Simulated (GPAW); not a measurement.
VGe3:

```
Ge V
1.0
     4.76800    0.00000    0.00000
     0.00000    4.76800    0.00000
     0.00000    0.00000    4.76800
Ge V
6 2
Cartesian
  0.0000 2.3840 1.1920
  0.0000 2.3840 3.5760
  2.3840 1.1920 0.0000
  3.5760 0.0000 2.3840
  2.3840 3.5760 0.0000
  1.1920 0.0000 2.3840
  2.3840 2.3840 2.3840
  0.0000 0.0000 0.0000
```

Base run:

| Item | Value |
| --- | --- |
| Program | GPAW 26.7.0 |
| Functional | PBEsol |
| Potentials or basis | PAW data sets generated in the run's folder for this functional |
| Cutoff | 600 eV |
| Basis | pw |
| k mesh | 5 × 5 × 5 |
| Occupations | fermi-dirac, width 0.05 eV |
| Spin | collinear spin, ferromagnetic start |
| Starting moments | [0.0, 0.0, 0.0, 0.0, 0.0, 0.0, 2.0, 2.0] μB |
| Hubbard terms | V d U = 6 eV |

Its results: pressure 39.4 GPa; net moment 5.04 μB per cell; site moments Ge -0.02; V +2.39 μB.

Problem. The run is repeated on the same cell with these changes: hubbard terms from V d U = 6 eV to V d U = 3 eV. What comes out?

Solution. Pressure 28.5 GPa; net moment 3.61 μB per cell; site moments Ge -0.04; V +1.77 μB.

Caveats: the pressure on the cell as given is tens of GPa; the U is typed as a test and isn't derived for this compound.

Cost: of two timed runs behind this (PBEsol+U band structure; inputs of 8 atoms), the shorter took 4.5 min of wall time and the longer 5 min, on one thread of AMD EPYC 9R45 (Zen 5). The hosts were shared with other jobs.
